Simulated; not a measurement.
# LiAsH (quartet): from Hartree-Fock to the top rungs, 6-31G

How much of the correlation energy of LiAsH (quartet) does each wave-function method recover here?

Method: 6-31G, core rule «outside noble gas», up to 15 orbitals frozen; program: unnamed code, Gaussian basis.

To be run: UHF; CCSD(T) on ROHF; CCSD(T) on UHF; BCCD(T) on ROHF; CISD; CCSDT(Q) on ROHF; CCSDT(Q) on UHF; CISDTQ; Full CI.

32 further runs of the same task are left out: 12 for a known fault of the program, 10 that didn't finish, 10 set aside as unsound or not needed.

## 1. What is computed

The geometry is a PBE0/def2-TZVP stationary point (not a proven minimum). No spin-orbit coupling is included. The filled d shell of As may be among the frozen orbitals whatever the setting's name suggests; the logs give the count.

3 atoms, charge 0, spin multiplicity 4.

Atoms are counted from 1 here; the program's logs count them from 0.

Bond lengths: As1–H3 1.539 Å.

In the tables R marks a restricted open-shell determinant and U an unrestricted one; energies count from the table's Hartree-Fock row.

## 2. UHF

Input file in.yaml:

```yaml
crystal:
  periodic: [false, false, false]
  atoms:
    - {symbol: As, position_ang: [0.000000, 0.000000, 0.670533]}
    - {symbol: Li, position_ang: [0.000000, 0.000000, -2.880267]}
    - {symbol: H, position_ang: [0.000000, 0.000000, 2.209733]}
basis:
  gaussian: {orbitals: 6-31G}
magnetization: {spin_polarized: true, initial_magnetization: 3}
hamiltonian: {xc: hf}
output: {orbitals: {seedname: orbitals}}
```

On the command line:

```
dft run in.yaml --threads 1 --pin off --events-out ev --progress --plain --max-ram 2393MiB
```

The program printed:

```text
Functional definition: HF
  name "HF"
  cite "Fock, Z. Phys. 61, 126 (1930) doi:10.1007/BF01340294"
  parent pbe
  exchange = exact_x
  correlation = 0
408 factors; integrals over basis functions are off by at most 3.7e-4 eV
mean field evaluation 1: about -61003.1340 eV, gradient 5.0e0 eV
mean field evaluation 2: about -61003.1621 eV, gradient 5.1e0 eV
mean field evaluation 4: about -61003.6025 eV, gradient 6.0e-1 eV
mean field evaluation 8: about -61003.6169 eV, gradient 2.0e-1 eV
mean field -61003.61907401 eV, -2241.8416512316 hartree, gradient 5.1e-5 eV, S^2 3.760378; 0 other end points of the search recorded, 0 dependent functions left out
reference -61003.61907401 eV, -2241.8416512316 hartree; 20, 17 occupied and 20, 23 virtual orbitals, 408 factors
Total energy: -61003.61907401 eV, -2241.8416512316 hartree
```

Run time: 0.48 s. Hardware: 1 thread of Arm Neoverse V1, shared host.

From the report: ⟨S²⟩ of the determinant 3.760 (pure quartet: 3.75).

## 3. CCSD(T) on ROHF

in.yaml: that of step 2 with these lines changed.

```diff
@@ -8,4 +8,3 @@
   gaussian: {orbitals: 6-31G}
-magnetization: {spin_polarized: true, initial_magnetization: 3}
-hamiltonian: {xc: hf}
-output: {orbitals: {seedname: orbitals}}
+magnetization: {spin_polarized: false, initial_magnetization: 3}
+correlation: {method: ccsd_t, electrons: outside_noble_gas}
```

Same command.

The program printed (excerpt; [...] marks lines left out):

```text
Functional definition: HF
  name "HF"
  cite "Fock, Z. Phys. 61, 126 (1930) doi:10.1007/BF01340294"
  parent pbe
[...]
408 factors; integrals over basis functions are off by at most 3.7e-4 eV
[...]
mean field -61003.54383894 eV, -2241.8388863940 hartree, gradient 3.3e-6 eV, S^2 3.750000; 1 other end points of the search recorded, 0 dependent functions left out
determinant -61003.54383894 eV, -2241.8388863940 hartree, with singles and doubles -61004.82273763 eV, -2241.8858850539 hartree
determinant -61001.69362456 eV, -2241.7708922696 hartree, with singles and doubles -61002.97217229 eV, -2241.8178780319 hartree
15 core orbitals not correlated: weight in the atoms' cores, before any rotation towards them, 0.999 or more for the frozen orbitals, at most 0.000 for the correlated occupied ones
reference -61003.54383894 eV, -2241.8388863940 hartree; 5, 2 occupied and 20, 23 virtual orbitals, 408 factors
second order -0.91419198 eV of doubles, -0.04406280 eV of singles
cycle   1  -1.28882201 eV  change   -1.3e-1 eV  update   1.3e-2
[...]
cycle   9  -1.29763136 eV  change   -2.2e-6 eV  update   5.9e-6
perturbative correction -0.01341449 eV, -0.0004929733 hartree
Total energy: -61004.85488479 eV, -2241.8870664401 hartree
```

Run time: 1.3 s. Hardware: 1 thread of Arm Neoverse V1, shared host.

From the report: correlation -1.3110 eV; T1 0.016; largest double amplitude 0.05.

## 4. CCSD(T) on UHF

in.yaml: that of step 3 with these lines changed.

```diff
@@ -8,3 +8,3 @@
   gaussian: {orbitals: 6-31G}
-magnetization: {spin_polarized: false, initial_magnetization: 3}
+magnetization: {spin_polarized: true, initial_magnetization: 3}
 correlation: {method: ccsd_t, electrons: outside_noble_gas}
```

Launched as before.

The program printed (excerpt; [...] marks lines left out):

```text
Functional definition: HF
  name "HF"
  cite "Fock, Z. Phys. 61, 126 (1930) doi:10.1007/BF01340294"
  parent pbe
[...]
408 factors; integrals over basis functions are off by at most 3.7e-4 eV
[...]
mean field -61003.61907401 eV, -2241.8416512316 hartree, gradient 2.6e-6 eV, S^2 3.760378; 2 other end points of the search recorded, 0 dependent functions left out
determinant -61003.61907401 eV, -2241.8416512316 hartree, with singles and doubles -61004.82310564 eV, -2241.8858985781 hartree
determinant -61001.78117472 eV, -2241.7741096786 hartree, with singles and doubles -61002.97602524 eV, -2241.8180196251 hartree
determinant -61001.47524503 eV, -2241.7628669697 hartree, with singles and doubles -61002.72771336 eV, -2241.8088943319 hartree
15 core orbitals not correlated: weight in the atoms' cores, before any rotation towards them, 0.999 or more for the frozen orbitals, at most 0.000 for the correlated occupied ones
reference -61003.61907401 eV, -2241.8416512316 hartree; 5, 2 occupied and 20, 23 virtual orbitals, 408 factors
second order -0.89406563 eV of doubles, -0.00000000 eV of singles
cycle   1  -1.21480735 eV  change   -1.3e-1 eV  update   1.2e-2
[...]
cycle   9  -1.22359003 eV  change   -2.6e-6 eV  update   5.7e-6
perturbative correction -0.01347961 eV, -0.0004953665 hartree
Total energy: -61004.85614365 eV, -2241.8871127024 hartree
```

Wall time 1.2 s (1 thread of Arm Neoverse V1, shared host).

From the report: ⟨S²⟩ of the determinant 3.760 (pure quartet: 3.75); correlation -1.2371 eV; T1 0.011; largest double amplitude 0.05.

## 5. BCCD(T) on ROHF

in.yaml: that of step 4 with these lines changed.

```diff
@@ -8,3 +8,3 @@
   gaussian: {orbitals: 6-31G}
-magnetization: {spin_polarized: true, initial_magnetization: 3}
-correlation: {method: ccsd_t, electrons: outside_noble_gas}
+magnetization: {spin_polarized: false, initial_magnetization: 3}
+correlation: {method: bccd_t, electrons: outside_noble_gas}
```

Launched as before.

The program printed (excerpt; [...] marks lines left out):

```text
Functional definition: HF
  name "HF"
  cite "Fock, Z. Phys. 61, 126 (1930) doi:10.1007/BF01340294"
  parent pbe
[...]
408 factors; integrals over basis functions are off by at most 3.7e-4 eV
[...]
mean field -61003.54383894 eV, -2241.8388863940 hartree, gradient 3.3e-6 eV, S^2 3.750000; 1 other end points of the search recorded, 0 dependent functions left out
determinant -61003.54383894 eV, -2241.8388863940 hartree, with singles and doubles -61004.82273763 eV, -2241.8858850539 hartree
determinant -61001.69362456 eV, -2241.7708922696 hartree, with singles and doubles -61002.97217229 eV, -2241.8178780319 hartree
15 core orbitals not correlated: weight in the atoms' cores, before any rotation towards them, 0.999 or more for the frozen orbitals, at most 0.000 for the correlated occupied ones
reference -61003.54383894 eV, -2241.8388863940 hartree; 5, 2 occupied and 20, 23 virtual orbitals, 408 factors
second order -0.91419198 eV of doubles, -0.04406280 eV of singles
cycle   1  -1.28985677 eV  change   -1.3e-1 eV  update   1.3e-2
[...]
cycle   9  -1.29712960 eV  change   -9.4e-7 eV  update   6.1e-6
perturbative correction -0.01378690 eV, -0.0005066592 hartree
Total energy: -61004.85475544 eV, -2241.8870616866 hartree
```

It took 1.4 s on 1 thread of Arm Neoverse V1, shared host.

From the report: correlation -1.3109 eV; largest double amplitude 0.05.

## 6. CISD

in.yaml: that of step 5 with these lines changed.

```diff
@@ -9,2 +9,2 @@
 magnetization: {spin_polarized: false, initial_magnetization: 3}
-correlation: {method: bccd_t, electrons: outside_noble_gas}
+correlation: {active_space: {ras: {orbitals: [2, 3, 20], electrons: 7, max_holes: 2, max_particles: 2}, fixed_orbitals: true}}
```

The command is unchanged.

The program printed:

```text
Functional definition: HF
  name "HF"
  cite "Fock, Z. Phys. 61, 126 (1930) doi:10.1007/BF01340294"
  parent pbe
  exchange = exact_x
  correlation = 0
408 factors; integrals over basis functions are off by at most 3.7e-4 eV
mean field evaluation 1: about -61003.1617 eV, gradient 5.6e0 eV
mean field evaluation 2: about -61003.1860 eV, gradient 5.7e0 eV
mean field evaluation 4: about -61003.5370 eV, gradient 9.2e-1 eV
mean field evaluation 8: about -61003.5433 eV, gradient 1.4e-1 eV
mean field -61003.54383894 eV, -2241.8388863940 hartree, gradient 3.3e-6 eV, S^2 3.750000; 0 other end points of the search recorded, 0 dependent functions left out
reference -61003.54383894 eV, -2241.8388863940 hartree; 20, 17 occupied and 20, 23 virtual orbitals, 408 factors
state -61004.82537556 eV, -2241.8859819961 hartree
Total energy: -61004.82537556 eV, -2241.8859819961 hartree
```

Wall time 1.3 s (1 thread of Arm Neoverse V1, shared host).

From the report: 6,198 determinants.

## 7. CCSDT(Q) on ROHF

in.yaml: that of step 6 with these lines changed.

```diff
@@ -9,2 +9,2 @@
 magnetization: {spin_polarized: false, initial_magnetization: 3}
-correlation: {active_space: {ras: {orbitals: [2, 3, 20], electrons: 7, max_holes: 2, max_particles: 2}, fixed_orbitals: true}}
+correlation: {method: ccsdt_q, electrons: outside_noble_gas}
```

The command is unchanged.

The program printed (excerpt; [...] marks lines left out):

```text
Functional definition: HF
  name "HF"
  cite "Fock, Z. Phys. 61, 126 (1930) doi:10.1007/BF01340294"
  parent pbe
[...]
652 factors; integrals over basis functions are off by at most 1.7e-7 eV
[...]
mean field -61003.54396913 eV, -2241.8388911784 hartree, gradient 3.1e-6 eV, S^2 3.750000; 2 other end points of the search recorded, 0 dependent functions left out
determinant -61003.54396913 eV, -2241.8388911784 hartree, with singles and doubles -61004.82219339 eV, -2241.8858650535 hartree
determinant -61001.69389870 eV, -2241.7709023442 hartree, with singles and doubles -61002.97486663 eV, -2241.8179770472 hartree
determinant -61001.41411819 eV, -2241.7606205998 hartree, with singles and doubles -61002.72731167 eV, -2241.8088795702 hartree
15 core orbitals not correlated: weight in the atoms' cores, before any rotation towards them, 0.999 or more for the frozen orbitals, at most 0.000 for the correlated occupied ones
reference -61003.54396913 eV, -2241.8388911784 hartree; 5, 2 occupied and 20, 23 virtual orbitals, 652 factors
second order -0.91422512 eV of doubles, -0.04405942 eV of singles
cycle   1  -1.18387031 eV  change   -2.2e-1 eV  update   4.3e-2
[...]
cycle  14  -1.31519181 eV  change    5.3e-7 eV  update   7.8e-7
perturbative correction -0.00036642 eV, -0.0000134658 hartree
Total energy: -61004.85952737 eV, -2241.8872370519 hartree
```

Run time: 4.3 s. Hardware: 1 thread of Arm Neoverse V1, shared host.

From the report: correlation -1.3156 eV; T1 0.016; largest double amplitude 0.05.

## 8. CCSDT(Q) on UHF

in.yaml: that of step 7 with these lines changed.

```diff
@@ -8,3 +8,3 @@
   gaussian: {orbitals: 6-31G}
-magnetization: {spin_polarized: false, initial_magnetization: 3}
+magnetization: {spin_polarized: true, initial_magnetization: 3}
 correlation: {method: ccsdt_q, electrons: outside_noble_gas}
```

Same command.

The program printed (excerpt; [...] marks lines left out):

```text
Functional definition: HF
  name "HF"
  cite "Fock, Z. Phys. 61, 126 (1930) doi:10.1007/BF01340294"
  parent pbe
[...]
652 factors; integrals over basis functions are off by at most 1.7e-7 eV
[...]
mean field -61003.61919541 eV, -2241.8416556931 hartree, gradient 2.5e-6 eV, S^2 3.760376; 2 other end points of the search recorded, 0 dependent functions left out
determinant -61003.61919541 eV, -2241.8416556931 hartree, with singles and doubles -61004.82325962 eV, -2241.8859042366 hartree
determinant -61001.78143781 eV, -2241.7741193468 hartree, with singles and doubles -61002.97632239 eV, -2241.8180305454 hartree
determinant -61001.47542692 eV, -2241.7628736543 hartree, with singles and doubles -61002.72791152 eV, -2241.8089016141 hartree
15 core orbitals not correlated: weight in the atoms' cores, before any rotation towards them, 0.999 or more for the frozen orbitals, at most 0.000 for the correlated occupied ones
reference -61003.61919541 eV, -2241.8416556931 hartree; 5, 2 occupied and 20, 23 virtual orbitals, 652 factors
second order -0.89409975 eV of doubles, -0.00000000 eV of singles
cycle   1  -1.10765963 eV  change   -2.1e-1 eV  update   4.3e-2
[...]
cycle  15  -1.24131054 eV  change    2.3e-7 eV  update   3.1e-7
perturbative correction -0.00036626 eV, -0.0000134599 hartree
Total energy: -61004.86087222 eV, -2241.8872864741 hartree
```

Wall time 4 s (1 thread of Arm Neoverse V1, shared host).

From the report: ⟨S²⟩ of the determinant 3.760 (pure quartet: 3.75); correlation -1.2417 eV; T1 0.011; largest double amplitude 0.05.

## 9. CISDTQ

in.yaml: that of step 8 with these lines changed.

```diff
@@ -8,3 +8,3 @@
   gaussian: {orbitals: 6-31G}
-magnetization: {spin_polarized: true, initial_magnetization: 3}
-correlation: {method: ccsdt_q, electrons: outside_noble_gas}
+magnetization: {spin_polarized: false, initial_magnetization: 3}
+correlation: {active_space: {ras: {orbitals: [2, 3, 20], electrons: 7, max_holes: 4, max_particles: 4}, fixed_orbitals: true}}
```

The command is unchanged.

The program printed:

```text
Functional definition: HF
  name "HF"
  cite "Fock, Z. Phys. 61, 126 (1930) doi:10.1007/BF01340294"
  parent pbe
  exchange = exact_x
  correlation = 0
408 factors; integrals over basis functions are off by at most 3.7e-4 eV
mean field evaluation 1: about -61003.1617 eV, gradient 5.6e0 eV
mean field evaluation 2: about -61003.1860 eV, gradient 5.7e0 eV
mean field evaluation 4: about -61003.5370 eV, gradient 9.2e-1 eV
mean field evaluation 8: about -61003.5433 eV, gradient 1.4e-1 eV
mean field -61003.54383894 eV, -2241.8388863940 hartree, gradient 3.3e-6 eV, S^2 3.750000; 0 other end points of the search recorded, 0 dependent functions left out
reference -61003.54383894 eV, -2241.8388863940 hartree; 20, 17 occupied and 20, 23 virtual orbitals, 408 factors
state -61004.85928591 eV, -2241.8872281785 hartree
Total energy: -61004.85928591 eV, -2241.8872281785 hartree
```

It took 33 s on 1 thread of Arm Neoverse V1, shared host.

From the report: 525,946 determinants.

## 10. Full CI

in.yaml: that of step 9 with these lines changed.

```diff
@@ -9,2 +9,2 @@
 magnetization: {spin_polarized: false, initial_magnetization: 3}
-correlation: {active_space: {ras: {orbitals: [2, 3, 20], electrons: 7, max_holes: 4, max_particles: 4}, fixed_orbitals: true}}
+correlation: {method: fci, electrons: outside_noble_gas}
```

The command is unchanged.

The program printed:

```text
Functional definition: HF
  name "HF"
  cite "Fock, Z. Phys. 61, 126 (1930) doi:10.1007/BF01340294"
  parent pbe
  exchange = exact_x
  correlation = 0
652 factors; integrals over basis functions are off by at most 1.7e-7 eV
mean field evaluation 1: about -61003.1626 eV, gradient 5.6e0 eV
mean field evaluation 2: about -61003.1864 eV, gradient 5.7e0 eV
mean field evaluation 4: about -61003.5378 eV, gradient 9.1e-1 eV
mean field evaluation 8: about -61003.5435 eV, gradient 1.4e-1 eV
mean field -61003.54396913 eV, -2241.8388911784 hartree, gradient 3.1e-6 eV, S^2 3.750000; 0 other end points of the search recorded, 0 dependent functions left out
mean field evaluation 16: about -61003.1358 eV, gradient 5.0e0 eV
15 core orbitals not correlated: weight in the atoms' cores, before any rotation towards them, 0.999 or more for the frozen orbitals, at most 0.000 for the correlated occupied ones
reference -61003.54396913 eV, -2241.8388911784 hartree; 5, 2 occupied and 20, 23 virtual orbitals, 652 factors
state -61004.85963256 eV, -2241.8872409176 hartree
Total energy: -61004.85963256 eV, -2241.8872409176 hartree
```

It took 1.9 min on 1 thread of Arm Neoverse V1, shared host; peak memory 0.66 GiB.

From the report: 3,993,174 determinants, symmetry A2.

## 11. Natural occupations

Natural occupations of the FCI state about the gap (report; correlated orbitals 1 to 10): 1.981, 1.956, 0.998, 0.998, 0.996, 0.042, 0.008, 0.005, 0.005, 0.004. The count of effectively unpaired electrons, Σ n²(2 − n)², is 3.02; a single determinant of this spin has 3.

## 12. The ladder

The yardstick is full CI for this spin, exact in this basis with these frozen cores. Rows without a time come out of other runs: HF, MP2 and CCSD of CCSD(T), CCSDT of CCSDT(Q).

Differences are taken before rounding.

```csv
method,energy from the lowest ROHF (kJ/mol),from FCI (kJ/mol),time
ROHF,0.0,+127.0,
UHF,-7.3,+119.7,
RMP2,-92.5,+34.5,
UMP2,-93.5,+33.4,
CISD,-123.6,+3.3,1.3 s
RCCSD,-125.2,+1.8,
UCCSD,-125.3,+1.6,
RCCSD(T),-126.5,+0.5,1.3 s
UCCSD(T),-126.6,+0.3,1.2 s
BCCD(T),-126.5,+0.5,1.4 s
RCCSDT,-126.9,0.0,
UCCSDT,-127.0,-0.1,
CISDTQ,-126.9,0.0,33 s
RCCSDT(Q),-126.9,0.0,4.3 s
UCCSDT(Q),-127.1,-0.1,4 s
FCI,-127.0,0,1.9 min
```

Among the levels timed on like hardware and quicker than the yardstick, those that no quicker one beats, quickest first: UCCSD(T) (1.2 s, +0.3 kJ/mol); UCCSDT(Q) (4 s, -0.1 kJ/mol); RCCSDT(Q) (4.3 s, 0.0 kJ/mol).

With the free atoms at the same levels and basis (separate runs), the atomisation energy is 2.152 eV at FCI, 2.148 eV at RCCSD(T), 2.147 eV at UCCSD(T), 1.368 eV at ROHF.

## 13. Outcome

| quantity | value |
| --- | --- |
| FCI from the ROHF energy | -1.3158 eV |
| RMP2 from FCI | +34.5 kJ/mol |
| UMP2 from FCI | +33.4 kJ/mol |
| RCCSD from FCI | +1.8 kJ/mol |
| RCCSD(T) from FCI | +0.5 kJ/mol |
| UCCSD(T) from FCI | +0.3 kJ/mol |
| RCCSDT(Q) from FCI | 0.0 kJ/mol |
| UCCSDT(Q) from FCI | -0.1 kJ/mol |
| levels within 1 kcal/mol (43 meV) | CISD, RCCSD, UCCSD, RCCSD(T), UCCSD(T), BCCD(T), RCCSDT, UCCSDT, CISDTQ, RCCSDT(Q), UCCSDT(Q) |
| T1 diagnostic | 0.016 |
| effectively unpaired electrons | 3.02 |

What this shows: RCCSD(T) misses by +0.5 kJ/mol, 0.4 % of the correlation energy. One determinant dominates. These misses are within one basis, not against nature; the frozen cores of restricted and unrestricted runs differ, which can shift their rows.

Levels on UHF freeze UHF's core orbitals, full CI those of ROHF, so the U rows can settle a little off it for that reason alone.

With open shells the CI space here admits some triples and quadruples, so it is larger than plain CISD.

RCCSDT(Q) reaches 0.0 kJ/mol from the reference in 4.3 s, where FCI took 1.9 min; the quickest level in the cost chart, UCCSD(T), takes 1.2 s and misses by 0.3 kJ/mol.
